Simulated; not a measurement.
# LiTlPd2 (I4/mmm): check of PAW against all-electron LAPW, by script

How well does PAW follow the all-electron answer for LiTlPd2 (I4/mmm)? Wanted for LiTlPd2 (I4/mmm): a check of PAW against all-electron LAPW.

All numbers are computed with the Python package of the program. The levels of theory stand in the script.

### 1 The structure

Symmetry: I4/mmm, No. 139, tetragonal system. The conventional cell has a = 4.153 Å, b = 4.153 Å, c = 7.515 Å, α = 90.00°, β = 90.00°, γ = 90.00°. Li (site symmetry 4/mmm) has 8 Pd at 2.80 Å and 4 Tl at 2.94 Å as nearest neighbours. Tl (site symmetry 4/mmm) is surrounded by 8 Pd at 2.80 Å and 4 Li at 2.94 Å. Pd (site symmetry -4m2) is surrounded by 4 Li at 2.80 Å and 4 Tl at 2.80 Å and 4 Pd at 2.94 Å.

The script holds or builds the structure itself.

### 2 Script

File paw_lapw_litlpd2.py:

```python
# -*- coding: utf-8 -*-
"""Checking the PAW result for LiTlPd2 with LAPW."""

import dft as az
from ase import Atoms
import numpy as np


def count_gap(report):
    # lowest empty less highest filled band, counting bands; zero where they overlap
    return max(report.get("gap_by_band_count_ev") or 0.0, 0.0)


def main():
    atoms = Atoms(
        ["Li", "Tl", "Pd", "Pd"],
        scaled_positions=[
            [0.5, 0.5, 0.0],
            [0.0, 0.0, 0.0],
            [0.75, 0.25, 0.5],
            [0.25, 0.75, 0.5],
        ],
        cell=[
            [-2.076326, 2.076326, 3.757741],
            [2.076326, -2.076326, 3.757741],
            [2.076326, 2.076326, -3.757741],
        ],
        pbc=True,
    )
    system = az.Crystal.from_ase(atoms)

    model = (
        system.calculation()
        .functional(az.Functional.PBESOL)
        .kpoints(5, shift=0.5)
        .occupations("fermi_dirac", width=0.15)
        .stress()
        .forces()
        .band_table()
    )
    variants = {
        "PAW": model.pseudopotentials("paw"),
        "LAPW": model.pseudopotentials("all_electron", lapw=True),
    }
    # totals differ by the cores that each treatment holds, so compare what does not depend on them
    rows = []
    for label, variant in variants.items():
        data = variant.run(threads=1, pin="off").report
        levels = np.array(data["eigenvalues_ev"][0]) - data["fermi_energy_ev"]
        print(label, "levels at the first k-point near E_F:", np.round(levels[np.abs(levels) < 5], 3))
        rows.append((label, data["n_electrons"], np.trace(data["stress_gpa"]) / 3, float(np.abs(data["forces_ev_ang"]).max()), count_gap(data)))
    print("     treatment  electrons in bands           P GPa  max force component eV/A  gap by band count eV")
    for row in rows:
        print(f"{str(row[0]):>14s}  {row[1]:18.1f}  {row[2]:14.3f}  {row[3]:24.4f}  {row[4]:20.3f}")


if __name__ == "__main__":
    main()
```

### 3 What the engine is handed

The engine receives this input (first run):

```yaml
crystal:
  lattice:
    - [-2.076326, 2.076326, 3.757741]
    - [2.076326, -2.076326, 3.757741]
    - [2.076326, 2.076326, -3.757741]
  atoms:
    - { symbol: Li, position: [0.5, 0.5, 0.0] }
    - { symbol: Tl, position: [0.0, 0.0, 0.0] }
    - { symbol: Pd, position: [0.75, 0.25, 0.5] }
    - { symbol: Pd, position: [0.25, 0.75, 0.5] }
kpoints:
  mp_grid:
    grid: [5, 5, 5]
    shift: [0.5, 0.5, 0.5]
hamiltonian:
  xc: pbesol
  pseudopotentials:
    kind: paw
scf:
  occupations:
    method: fermi_dirac
    width: 0.15
output:
  forces: true
  stress: true
  eigenvalues: true
```

### 4 The run

Run with:

```bash
python paw_lapw_litlpd2.py
```

Log:

```text
DeckWarning: basis.ecutwfc = 420 eV, auto-derived from the records' recommended cutoffs: set by Li (normal level)
PAW levels at the first k-point near E_F: [-4.105 -3.829 -3.438 -3.425 -3.038 -2.457 -1.901 -1.681 -1.486 -1.248
  1.652  1.904  3.49   3.736  4.873]
LAPW levels at the first k-point near E_F: [-4.107 -3.832 -3.439 -3.427 -3.039 -2.457 -1.901 -1.68  -1.487 -1.248
  1.651  1.904  3.489  3.736  4.875]
     treatment  electrons in bands           P GPa  max force component eV/A  gap by band count eV
           PAW                52.0          -2.812                    0.0000                 0.000
          LAPW               104.0          -2.825                    0.0000                 0.000
```

(Warnings from the package without file and line.)

Run time: 30 s. Hardware: 1 thread of AMD EPYC 7R43 (Zen 3), shared host; peak memory 0.72 GiB.

### 5 What changed from run to run

The engine's inputs for the other runs:

Run 2, against run 1:

```diff
@@ -18 +18,2 @@
-    kind: paw
+    kind: all_electron
+    lapw: {}
```

### 6 What each run gave

One row for each of the 2 runs:

```tsv
run	potentials	energy (eV/atom)	pressure (GPa)	SCF cycles	CPU time (s)
1	paw	-6328.4038	-2.81	7	1.9
2	all_electron	-206328.3529	-2.83	8	27
```

Energies are free energies F = E - TS of the smeared occupations. Totals hang on method, basis and potentials, so only like runs compare.

### 7 What came out

```
              quantity     value
         runs compared         2
difference in pressure  0.01 GPa
```

In words: PAW gives -2.812 GPa and LAPW -2.825 GPa, 0.013 GPa apart. They took 1.9 and 26.7 s of processor time. Notes:
- For a metal this k-point mesh is coarse: on a finer one energies can move by several to tens of meV an atom and pressures by half a GPa or more, differences at one mesh by less.
- A Fermi-Dirac width this large means warm electrons, whose thermal share enters the free energy.
- This cell is a computed structure, which may not be the phase found in nature.
- Pressure is positive in compression; the treatments may keep other shells as core, so totals and counts of electrons can differ. Spin-orbit coupling is left out, though heavy elements are present.
